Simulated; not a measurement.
# Na2Al2O: a trial structure relaxed, part 2 of 3

The task: take a trial cell of Na2Al2O to zero force and stress.

DFT PBE, scalar-relativistic, plane waves, PAW. Earlier steps stand in the parts before.

### 4 Rough relaxation on the coarse mesh

input.yaml reads:

```yaml
crystal:
  lattice:
    - [3.63804748, 0.0, 0.0]
    - [-1.81902374, 3.15064153, 0.0]
    - [0.0, 0.0, 7.36224115]
  atoms:
    - { symbol: Na, position: [0.33333333, 0.66666667, 0.20546032] }
    - { symbol: Na, position: [0.33333333, 0.66666667, 0.79453968] }
    - { symbol: Al, position: [0.66666667, 0.33333333, 0.0] }
    - { symbol: Al, position: [0.0, 0.0, 0.0] }
    - { symbol: O, position: [0.0, 0.0, 0.5], spin: 1.0 }
basis:
  ecutwfc: 420
kpoints:
  mp_grid: { grid: [6, 6, 4] }
hamiltonian:
  xc: pbe
scf:
  occupations: { method: gaussian, width: 0.1 }
  lower_state_search: "off"
output:
  forces: true
  stress: true
  eigenvalues: true
  populations: true
magnetization:
  spin_polarized: true
relax:
  adjacent_minimum: "off"
  f_tol: 0.04
  max_steps: 70
  cell: { stress_tol: 0.4 }
```

The run is started by

```sh
dft run input.yaml --threads 1 --pin off --max-ram 2560MiB --backend cpu --events-out ev --progress --plain --runs-dir out
```

The program printed:

```text
Warning: RAYON_NUM_THREADS=1 ignored (pool sized by the plan → 1); use --threads N
Engine: dft, aarch64-unknown-linux-gnu
Pseudopotentials: kind: paw
Pseudopotential: Na, paw, valence charge 9, recommended cutoff 420 eV (normal), Na.paw
Pseudopotential: Al, paw, valence charge 3, recommended cutoff 420 eV (normal), Al.paw
Pseudopotential: O, paw, valence charge 6, recommended cutoff 420 eV (normal), O.paw
Functional definition: PBE
  parameter kappa = 0.804
  parameter beta = 0.06672455060314922
  exchange = pbe_x(kappa = kappa, mu = beta*pi^2/3)
  correlation = pbe_c(beta = beta)
Crystal: 5 atoms, lattice volume = 84.387 Å³
Basis set: ecut = 420 eV, 1609 PW (Γ), exchange–correlation on 50×50×100 points (8 copies of the dense FFT grid, shifted against one another)
Bands: 21, of which v1, the nominal top of the filled ones, is band 15 counted from 1 (14 counted from 0)
Symmetry: 12 space group operations
Space group: P-6m2 (ITA 187), of the structure as read, at distance tolerance 4.4e-5 Å
Magnetic group: BNS 187.209 (UNI 1439), of the structure as read, at distance tolerance 4.4e-5 Å
k-points: 21 of 144 (time reversal used)
Non-local potential: Na, projectors of the file, l = 0: 3, l = 1: 2, l = 2: 1
Non-local potential: Al, projectors of the file, l = 0: 2, l = 1: 2, l = 2: 1
Non-local potential: O, projectors of the file, l = 0: 2, l = 1: 2, l = 2: 1
PAW form: soft (Blöchl's): semilocal exchange-correlation on the pseudo side does not see the compensation charge
PAW one-centre angular grid: Na, 110 points (default); XC on 64 Gauss nodes
PAW one-centre angular grid: Al, 110 points (default); XC on 64 Gauss nodes
PAW one-centre angular grid: O, 110 points (default); XC on 64 Gauss nodes
Initial density: superposition of atomic densities (chi_scale 0.1, normalization cell, long waves 36 % of neutral atoms (reshape's long-wave potential 1.36 eV rms, cloud 2.32 Å wide))
Starting moments: Σ|m| = 1 μB on 1 of 5 sites
Initial wavefunctions: pseudopotential atomic-orbital guess
Functional: x = pbe(κ = 0.804, μ = 0.2195149727645171), c = pbe(β = 0.06672455060314922)
SCF iter   1: F=—  HF=-4639.605432 eV  |F-HF|=—  |Δ(HF+E_count)|=         —  Δρ=2.03e-1 (↑2.03e-1 ↓1.41e-1)  dr2=3.32e2  dr2_m=8.64e-1  M=0.011 μB ∫|m|=0.029 μB  β_m=0.30  ethr=3.10e-3  ⟨swp⟩=9.3  Hψ=5800  notcnv=0
preconditioner: auto → Kerker (q_TF=auto, 2.296 Å⁻¹)  [metal: Δε(μ)=0.073 eV  Ē_g=9.857 eV  σ=0.100 eV  W_gap=0.38  n_scr=22 (ndim 8)  ℏωp=15.1 eV  f_vac=0.005  D(μ)=1.46/eV (n_scr^D=4)]
spin=Collinear: Kerker preconditioning applied to the charge; magnetization (m = ρ↑ − ρ↓) channel mixes plain (no charge-response kernel on spin).
SCF iter   2: F=—  HF=-4608.705849 eV  |F-HF|=—  |Δ(HF+E_count)|=    3.09e1  Δρ=6.47e-2 (↑6.47e-2 ↓5.23e-2)  dr2=1.38e1  dr2_m=1.74e0  M=1.891 μB ∫|m|=1.914 μB  β_m=1.00  ethr=3.10e-3  ⟨swp⟩=4.7  Hψ=2653  notcnv=0  defer=60
SCF iter   3: F=—  HF=-4608.075234 eV  |F-HF|=—  |Δ(HF+E_count)|=   6.31e-1  Δρ=3.37e-2 (↑2.85e-2 ↓3.37e-2)  dr2=1.43e1  dr2_m=1.28e-1  M=2.015 μB ∫|m|=2.127 μB  β_m=1.00  ethr=3.10e-3  ⟨swp⟩=3.0  Hψ=1790  notcnv=0  defer=45
SCF iter   4: F=—  HF=-4606.437471 eV  |F-HF|=—  |Δ(HF+E_count)|=    1.64e0  Δρ=1.25e-1 (↑3.06e-2 ↓1.25e-1)  dr2=2.33e1  dr2_m=3.24e0  M=0.102 μB ∫|m|=0.504 μB  β_m=0.30  ethr=3.10e-3  ⟨swp⟩=4.3  Hψ=2258  notcnv=0  defer=52
SCF iter   5: F=—  HF=-4605.602450 eV  |F-HF|=—  |Δ(HF+E_count)|=   8.35e-1  Δρ=1.88e-2 (↑1.71e-2 ↓1.88e-2)  dr2=1.88e0  dr2_m=1.12e-2  M=1.494 μB ∫|m|=1.559 μB  β_m=1.00  ethr=3.10e-3  ⟨swp⟩=3.9  Hψ=2052  notcnv=0  defer=50
SCF iter   6: F=—  HF=-4605.620433 eV  |F-HF|=—  |Δ(HF+E_count)|=   1.80e-2  Δρ=7.38e-3 (↑5.72e-3 ↓7.38e-3)  dr2=7.38e-1  dr2_m=5.78e-3  M=1.444 μB ∫|m|=1.508 μB  β_m=0.30  ethr=3.10e-3  ⟨swp⟩=2.1  Hψ=1638  notcnv=0  defer=48
SCF iter   7: F=—  HF=-4605.482207 eV  |F-HF|=—  |Δ(HF+E_count)|=   1.38e-1  Δρ=1.29e-2 (↑1.29e-2 ↓6.21e-3)  dr2=2.66e-1  dr2_m=1.48e-2  M=1.431 μB ∫|m|=1.496 μB  β_m=0.30  ethr=2.46e-3  ⟨swp⟩=2.6  Hψ=1507  notcnv=0  defer=53
SCF iter   8: F=—  HF=-4605.474220 eV  |F-HF|=—  |Δ(HF+E_count)|=   7.99e-3  Δρ=8.58e-3 (↑8.58e-3 ↓3.57e-3)  dr2=7.39e-2  dr2_m=1.58e-2  M=1.404 μB ∫|m|=1.468 μB  β_m=0.30  ethr=8.88e-4  ⟨swp⟩=1.8  Hψ=1103  notcnv=0  defer=53
SCF iter   9: F=—  HF=-4605.483042 eV  |F-HF|=—  |Δ(HF+E_count)|=   8.82e-3  Δρ=7.94e-3 (↑5.36e-3 ↓7.94e-3)  dr2=2.59e-2  dr2_m=3.37e-2  M=1.323 μB ∫|m|=1.391 μB  β_m=0.30  ethr=2.46e-4  ⟨swp⟩=1.5  Hψ=910  notcnv=0  defer=49
SCF iter  10: F=—  HF=-4605.491913 eV  |F-HF|=—  |Δ(HF+E_count)|=   8.87e-3  Δρ=3.64e-3 (↑3.64e-3 ↓1.74e-3)  dr2=2.01e-2  dr2_m=4.80e-3  M=1.389 μB ∫|m|=1.446 μB  β_m=1.00  ethr=8.64e-5  ⟨swp⟩=1.4  Hψ=984  notcnv=0  defer=49
SCF iter  11: F=—  HF=-4605.504142 eV  |F-HF|=—  |Δ(HF+E_count)|=   1.22e-2  Δρ=9.18e-3 (↑1.63e-3 ↓9.18e-3)  dr2=1.80e-1  dr2_m=2.13e-2  M=1.295 μB ∫|m|=1.361 μB  β_m=0.30  ethr=6.69e-5  ⟨swp⟩=1.1  Hψ=1047  notcnv=0  defer=52
SCF iter  12: F=—  HF=-4605.499229 eV  |F-HF|=—  |Δ(HF+E_count)|=   4.91e-3  Δρ=1.69e-3 (↑5.21e-4 ↓1.69e-3)  dr2=5.17e-3  dr2_m=7.47e-4  M=1.370 μB ∫|m|=1.423 μB  β_m=1.00  ethr=6.69e-5  ⟨swp⟩=1.4  Hψ=876  notcnv=0  defer=52
SCF iter  13: F=—  HF=-4605.499360 eV  |F-HF|=—  |Δ(HF+E_count)|=   1.31e-4  Δρ=1.68e-3 (↑8.80e-4 ↓1.68e-3)  dr2=2.76e-3  dr2_m=5.83e-4  M=1.400 μB ∫|m|=1.449 μB  β_m=1.00  ethr=1.72e-5  ⟨swp⟩=1.6  Hψ=1066  notcnv=0  defer=52
SCF iter  14: F=—  HF=-4605.499296 eV  |F-HF|=—  |Δ(HF+E_count)|=   6.38e-5  Δρ=5.47e-4 (↑2.33e-4 ↓5.47e-4)  dr2=2.11e-4  dr2_m=1.06e-4  M=1.395 μB ∫|m|=1.446 μB  β_m=0.30  ethr=9.21e-6  ⟨swp⟩=1.6  Hψ=981  notcnv=0  defer=52
SCF iter  15: F=—  HF=-4605.499322 eV  |F-HF|=—  |Δ(HF+E_count)|=   2.62e-5  Δρ=4.17e-4 (↑2.23e-4 ↓4.17e-4)  dr2=2.53e-4  dr2_m=6.43e-5  M=1.395 μB ∫|m|=1.447 μB  β_m=0.30  ethr=7.03e-7  ⟨swp⟩=1.4  Hψ=883  notcnv=0  defer=52
Mixer restart at iter 15: flushing history
spin-set hold released at iteration 15 (site moments contracting): the magnetisation degrees of freedom join the quasi-Newton model from the next iteration; the mixer history was flushed
SCF iter  16: F=—  HF=-4605.499331 eV  |F-HF|=—  |Δ(HF+E_count)|=   9.05e-6  Δρ=1.92e-4 (↑1.92e-4 ↓1.14e-4)  dr2=1.55e-5  dr2_m=1.35e-5  M=1.398 μB ∫|m|=1.449 μB  β_m=0.34  ethr=7.03e-7  ⟨swp⟩=1.5  Hψ=864  notcnv=0  defer=52
SCF iter  17: F=—  HF=-4605.499435 eV  |F-HF|=—  |Δ(HF+E_count)|=   1.04e-4  Δρ=2.29e-4 (↑1.19e-4 ↓2.29e-4)  dr2=8.22e-5  dr2_m=2.12e-5  M=1.397 μB ∫|m|=1.448 μB  β_m=0.18  ethr=5.16e-8  ⟨swp⟩=2.0  Hψ=1062  notcnv=0  defer=52
SCF iter  18: F=—  HF=-4605.499446 eV  |F-HF|=—  |Δ(HF+E_count)|=   1.15e-5  Δρ=1.30e-4 (↑5.65e-5 ↓1.30e-4)  dr2=1.56e-5  dr2_m=5.24e-6  M=1.399 μB ∫|m|=1.450 μB  β_m=0.58  ethr=5.16e-8  ⟨swp⟩=2.0  Hψ=1096  notcnv=0  defer=52
SCF iter  19: F=—  HF=-4605.499451 eV  |F-HF|=—  |Δ(HF+E_count)|=   4.45e-6  Δρ=3.06e-5 (↑3.02e-5 ↓3.06e-5)  dr2=9.94e-7  dr2_m=4.25e-7  M=1.400 μB ∫|m|=1.451 μB  β_m=0.79  ethr=5.16e-8  ⟨swp⟩=2.0  Hψ=1112  notcnv=0  defer=52
SCF iter  20: F=—  HF=-4605.499451 eV  |F-HF|=—  |Δ(HF+E_count)|=   3.35e-7  Δρ=2.32e-5 (↑1.12e-5 ↓2.32e-5)  dr2=6.30e-7  dr2_m=1.63e-7  M=1.401 μB ∫|m|=1.452 μB  β_m=0.89  ethr=3.31e-9  ⟨swp⟩=2.2  Hψ=992  notcnv=0  defer=52
SCF iter  21: F=-4605.499451 eV  HF=-4605.499451 eV  |F-HF|=1.44e-8  |Δ(HF+E_count)|=   1.93e-7  Δρ=3.63e-6 (↑2.43e-6 ↓3.63e-6)  dr2=4.89e-8  dr2_m=1.91e-9  M=1.401 μB ∫|m|=1.452 μB  ethr=3.33e-10  ⟨swp⟩=10.2  Hψ=4623  notcnv=0
the search or the solves at the SCF's close seem to have found levels that the self-consistency loop had missed (the run counts 1). By its estimate they hold under 1e-12 electrons; where the run keeps them, the occupations were computed again with them
SCF 1 converged in 21 iterations: F = -4605.499451 eV  dr2 = 4.89e-8
relax step   1: F+E_penalty+E_count = -4605.49945136 eV  Δ(F+E_penalty+E_count) = +0.000e0 eV  max|allowed force component| = 4.917e0 eV/Å  Δτ_max = 0.0000 Å  P = +40.061 GPa  Ω = 84.387 Å³  (21 SCF iters, dr2 threshold 1.00e-7 eV, accepted)
[... from here on, the SCF cycles and remarks between the steps are left out ...]
relax step   2: F+E_penalty+E_count = -4608.87412684 eV  Δ(F+E_penalty+E_count) = -3.375e0 eV  max|allowed force component| = 3.171e0 eV/Å  Δτ_max = 0.1591 Å  P = +21.616 GPa  Ω = 93.162 Å³  energy of the carried Pulay correction = -9.314e-3 eV  (13 SCF iters, dr2 threshold 5.00e-7 eV, accepted)
relax step   3: F+E_penalty+E_count = -4610.93144433 eV  Δ(F+E_penalty+E_count) = -2.057e0 eV  max|allowed force component| = 2.114e0 eV/Å  Δτ_max = 0.1947 Å  P = +10.263 GPa  Ω = 100.371 Å³  energy of the carried Pulay correction = -1.631e-2 eV  (14 SCF iters, dr2 threshold 5.00e-7 eV, accepted)
relax step   4: F+E_penalty+E_count = -4612.01978904 eV  Δ(F+E_penalty+E_count) = -1.088e0 eV  max|allowed force component| = 1.487e0 eV/Å  Δτ_max = 0.1949 Å  P = +4.443 GPa  Ω = 103.960 Å³  energy of the carried Pulay correction = -1.959e-2 eV  (14 SCF iters, dr2 threshold 5.00e-7 eV, accepted)
relax step   5: F+E_penalty+E_count = -4612.63378568 eV  Δ(F+E_penalty+E_count) = -6.140e-1 eV  max|allowed force component| = 8.348e-1 eV/Å  Δτ_max = 0.1948 Å  P = +1.205 GPa  Ω = 104.602 Å³  energy of the carried Pulay correction = -2.017e-2 eV  (17 SCF iters, dr2 threshold 5.00e-7 eV, accepted)
relax step   6: F+E_penalty+E_count = -4612.83323761 eV  Δ(F+E_penalty+E_count) = -1.995e-1 eV  max|allowed force component| = 3.690e-1 eV/Å  Δτ_max = 0.1717 Å  P = -0.154 GPa  Ω = 102.430 Å³  energy of the carried Pulay correction = -1.821e-2 eV  (11 SCF iters, dr2 threshold 5.00e-7 eV, accepted)
relax step   7: F+E_penalty+E_count = -4612.86023181 eV  Δ(F+E_penalty+E_count) = -2.699e-2 eV  max|allowed force component| = 5.066e-2 eV/Å  Δτ_max = 0.0569 Å  P = -0.328 GPa  Ω = 101.912 Å³  energy of the carried Pulay correction = -1.773e-2 eV  (10 SCF iters, dr2 threshold 5.00e-7 eV, accepted)
relax step   8: F+E_penalty+E_count = -4612.87982720 eV  Δ(F+E_penalty+E_count) = -1.960e-2 eV  max|allowed force component| = 3.445e-2 eV/Å  Δτ_max = 0.0413 Å  P = -0.559 GPa  Ω = 100.094 Å³  energy of the carried Pulay correction = -1.605e-2 eV  (10 SCF iters, dr2 threshold 5.00e-7 eV, accepted)
relax step   9: F+E_penalty+E_count = -4612.89524520 eV  Δ(F+E_penalty+E_count) = -1.542e-2 eV  max|allowed force component| = 1.449e-2 eV/Å  Δτ_max = 0.0345 Å  P = -0.379 GPa  Ω = 97.177 Å³  energy of the carried Pulay correction = -1.328e-2 eV  (10 SCF iters, dr2 threshold 5.00e-7 eV, accepted)
relax step  10: F+E_penalty+E_count = -4612.90274627 eV  Δ(F+E_penalty+E_count) = -7.501e-3 eV  max|allowed force component| = 1.494e-2 eV/Å  Δτ_max = 0.0322 Å  P = +0.100 GPa  Ω = 94.184 Å³  energy of the carried Pulay correction = -1.034e-2 eV  (10 SCF iters, dr2 threshold 5.00e-7 eV, accepted)
relax step  11: F+E_penalty+E_count = -4613.11237173 eV  Δ(F+E_penalty+E_count) = -2.096e-1 eV  max|allowed force component| = 2.240e-2 eV/Å  Δτ_max = 0.0000 Å  P = +2.382 GPa  Ω = 94.184 Å³  stress off target by 3.46e0 GPa  SCF on the basis re-selected at this cell (its energy is not comparable with the rows above)  (9 SCF iters)
relax step  12: F+E_penalty+E_count = -4613.19029631 eV  Δ(F+E_penalty+E_count) = -7.792e-2 eV  max|allowed force component| = 1.333e-1 eV/Å  Δτ_max = 0.0692 Å  P = +0.935 GPa  Ω = 93.559 Å³  energy of the carried Pulay correction = -1.963e-4 eV  (10 SCF iters, dr2 threshold 5.00e-7 eV, accepted)
relax step  13: F+E_penalty+E_count = -4613.20409195 eV  Δ(F+E_penalty+E_count) = -1.380e-2 eV  max|allowed force component| = 1.841e-2 eV/Å  Δτ_max = 0.0709 Å  P = -0.516 GPa  Ω = 95.092 Å³  energy of the carried Pulay correction = -2.050e-3 eV  (8 SCF iters, dr2 threshold 5.00e-7 eV, accepted)
relax step  14: F+E_penalty+E_count = -4613.20716434 eV  Δ(F+E_penalty+E_count) = -3.072e-3 eV  max|allowed force component| = 1.182e-2 eV/Å  Δτ_max = 0.0021 Å  P = -0.008 GPa  Ω = 93.918 Å³  energy of the carried Pulay correction = -9.283e-4 eV  (7 SCF iters, dr2 threshold 5.00e-7 eV, accepted)
relax step  15: F+E_penalty+E_count = -4613.21503464 eV  Δ(F+E_penalty+E_count) = -7.870e-3 eV  max|allowed force component| = 1.162e-2 eV/Å  Δτ_max = 0.0000 Å  P = +0.113 GPa  Ω = 93.918 Å³  stress off target by 2.14e-1 GPa  SCF on the basis re-selected at this cell (its energy is not comparable with the rows above)  (6 SCF iters)
basis re-selected at this cell: Δ(F+E_penalty+E_count) = -7.870e-3 eV, ΔP = +0.121 GPa vs the last step (what re-selecting the basis moved, of the pressure what is left beyond the Pulay correction that the steps carried, after the strain that the cell walked since its last selection, with what the two solves' SCF thresholds leave and, on support functions, any second-order correction that the steps lacked; it is no measure of the basis error at this ecutwfc). The dense FFT grid was sized anew with the basis: this SCF ran on 32×32×36 points, the steps before it on 30×30×40, so part of this shift can come from that change (see relax.cell in the input reference). This SCF's stress stands 2.14e-1 GPa from its target on what of the cell is left free (relax.cell.stress_tol is 4.00e-1 GPa) and its largest allowed force component is 1.16e-2 eV/Å (relax.f_tol is 4.00e-2 eV/Å): within both
SCF converged after 6 iterations
Magnetization: -0.0000 μB (15.0000 up, 15.0000 down)
Absolute magnetization: 0.0000 μB (∫|ρ↑−ρ↓|, with the PAW one-centre terms)
Spin contamination: 0.0000 ħ² per cell (⟨S²⟩ above its minimum at these occupations)
Per-site moments (μB) at R_I (Å): [(2.487143900505242e-10, 0.935009924411011), (2.4871435829066445e-10, 0.935009924411011), (-7.007902604383328e-9, 1.0710531109195718), (1.2651520116172295e-8, 1.0710531109195718), (-3.145134736671942e-8, 1.105900260298288)]
Free energy (F): -4613.215035 eV
Harris-Foulkes:  -4613.215035 eV  (|F-HF|=8.55e-11)
Internal energy: -4613.209100 eV  (E = F + TS)
E sigma→0 (E₀):  -4613.212068 eV
Entropy (-TS):   -0.005934 eV (-1.187 meV/atom)
Fermi energy:    4.426542 eV
--- Per-component energies (eV) ---
  E_band       = -437.403845
  E_kinetic    = 454.927835
  E_local      = -3251.430108  (includes V_loc(G=0)·N_el)
  E_nonlocal   = 300.726876
  E_hartree    = 1214.328660
  E_xc         = -229.123141
  E_vxc        = -249.305951  (∫ρ·V_xc dr)
  E_paw        = -1617.880796  (= ΣΔE_a)
  E_vpaw       = -120.982139  (= ΣTr[D̂ρ^β])
  E_aug_tail   = 0.002175  (compensation charges beyond the density's cutoff)
  E_ewald      = -1484.760603
  E_smearing   = -0.005934  (= −TS)
  E_closure    = 0.000000  (closes the sum)
  Σ components = -4613.215035   (vs F -4613.215035, Δ=0.00e0)
--- Forces (eV/Å), atoms counted from 1 ---
  atom   1  Na    -0.00000000     0.00000000     0.01162248
  atom   2  Na    -0.00000000     0.00000000    -0.01162248
  atom   3  Al     0.00000000    -0.00000000     0.00000000
  atom   4  Al    -0.00000000     0.00000000     0.00000000
  atom   5  O     -0.00000000     0.00000000     0.00000000
  max |Σ_I F_I| component: 7.05e-17 eV/Å
--- Stress (GPa, compression-positive) ---
        0.214038       0.000000       0.000000
       -0.000000       0.214038       0.000000
        0.000000       0.000000      -0.089817
  P = ⅓ Tr σ = 0.1128 GPa (1.128 kbar)
--- Band table (eV; the first three rows and the last of 42) ---
  k-point 0 ↑: bands = ["-48.2162", "-48.1073", "-20.5164", "-20.0827", "-20.0827", "-19.9856", "-19.9856", "-19.8678", "-11.6077", "-2.9722", "1.1994", "2.7161", "2.7161", "4.9394", "4.9394", "5.5808", "6.2434", "6.8778", "6.8778", "7.8935", "10.3302"]
  k-point 1 ↑: bands = ["-48.2142", "-48.1092", "-20.4882", "-20.0789", "-20.0789", "-19.9895", "-19.9895", "-19.8984", "-11.6007", "-3.0857", "1.6546", "2.7996", "2.7996", "4.3438", "4.8019", "4.8019", "6.7980", "6.8567", "6.8567", "9.0329", "10.5374"]
  k-point 2 ↑: bands = ["-48.2122", "-48.1113", "-20.4567", "-20.0747", "-20.0747", "-19.9937", "-19.9937", "-19.9322", "-11.5937", "-3.1906", "2.6870", "2.8952", "2.8952", "2.9256", "4.6475", "4.6475", "6.8519", "6.8519", "7.3786", "9.5891", "10.8598"]
  k-point 20 ↓: bands = ["-48.2121", "-48.1112", "-20.4556", "-20.0801", "-20.0782", "-19.9971", "-19.9969", "-19.9310", "-11.5576", "-0.8614", "-0.5481", "1.6011", "2.1555", "2.3491", "3.4649", "5.6900", "6.4206", "8.3507", "9.4631", "9.6470", "10.0355"]
--- Relaxed structure (13 steps of the walk, 13 accepted, 2 SCFs on fresh bases) ---
  F+E_penalty+E_count = -4613.21503464 eV   max|allowed force component| = 1.162e-2 eV/Å   (the final SCF, on the basis selected at the relaxed cell)
  cell:  # Å, volume = 93.9178 Å³
    - [4.497256741133098, -1.0649399609310261e-33, 0.0]
    - [-2.248628370566549, 3.8947385851620804, 0.0]
    - [0.0, 0.0, 5.361940655991699]
  atoms:
    - { symbol: Na, position: [0.3333333333333334, 0.6666666666666666, 0.28863149825129447] }
    - { symbol: Na, position: [0.3333333333333334, 0.6666666666666666, 0.7113685017487059] }
    - { symbol: Al, position: [0.6666666666666667, 0.3333333333333333, 1.8849950069639403e-19] }
    - { symbol: Al, position: [3.7007434223103615e-17, -4.2188474819950657e-17, 1.8849950069639403e-19] }
    - { symbol: O, position: [3.7007434223103615e-17, -4.2188474819950657e-17, 0.5] }
--- Löwdin populations: 5 sites ---
  site symbol       q [e]    m [muB]
     0     Na      8.2440     0.0000
     1     Na      8.2440     0.0000
     2     Al      3.2971    -0.0000
     3     Al      3.1408     0.0000
     4      O      6.9050    -0.0000
  spilling = 0.005637 (of n_electrons = 30.000000)
```

It took 2.8 min on 1 thread of Arm Neoverse V1, shared host; peak memory 0.4 GiB.

Relaxation path:

```
step  E - E(step 1) (eV/cell)  largest force component (eV/Å)  pressure (GPa)  volume (Å³)
   1                   0.0000                          4.9173           40.06        84.39
   2                  -3.3747                          3.1715           21.62        93.16
   3                  -5.4320                          2.1135           10.26       100.37
   4                  -6.5203                          1.4868            4.44       103.96
   5                  -7.1343                          0.8348            1.20       104.60
   6                  -7.3338                          0.3690           -0.15       102.43
   7                  -7.3608                          0.0507           -0.33       101.91
   8                  -7.3804                          0.0345           -0.56       100.09
   9                  -7.3958                          0.0145           -0.38        97.18
  10                  -7.4033                          0.0149            0.10        94.18
  11                  -7.6129                          0.0224            2.38        94.18
  12                  -7.6908                          0.1333            0.93        93.56
  13                  -7.7046                          0.0184           -0.52        95.09
  14                  -7.7077                          0.0118           -0.01        93.92
  15                  -7.7156                          0.0116            0.11        93.92
```

Step 1 is the start. Steps 11, 15 each repeat the geometry before them on a plane-wave basis chosen anew, so the energy can jump there without any move.

|  | before | after | change |
| --- | --- | --- | --- |
| a (Å) | 3.638 | 4.497 | +23.6 % |
| b (Å) | 3.638 | 4.497 | +23.6 % |
| c (Å) | 7.362 | 5.362 | -27.2 % |
| volume (Å³/atom) | 16.88 | 18.78 | +11.3 % |
| shortest distance (Å) | 2.100 | 2.267 | +7.9 % |
| space group (0.01 Å) | P-6m2 | P-6m2 | same |

The run keeps the 12 symmetry operations of the start, so it could not have lowered the symmetry.

Per atom:

```tsv
atom	Löwdin electrons
Na1	8.24
Na2	8.24
Al3	3.30
Al4	3.14
O5	6.90
```

The Löwdin counts miss 0.17 of the 30 electrons, which the atomic orbitals do not span, so they are no charges.

(Part 2 of 3 ends here.)
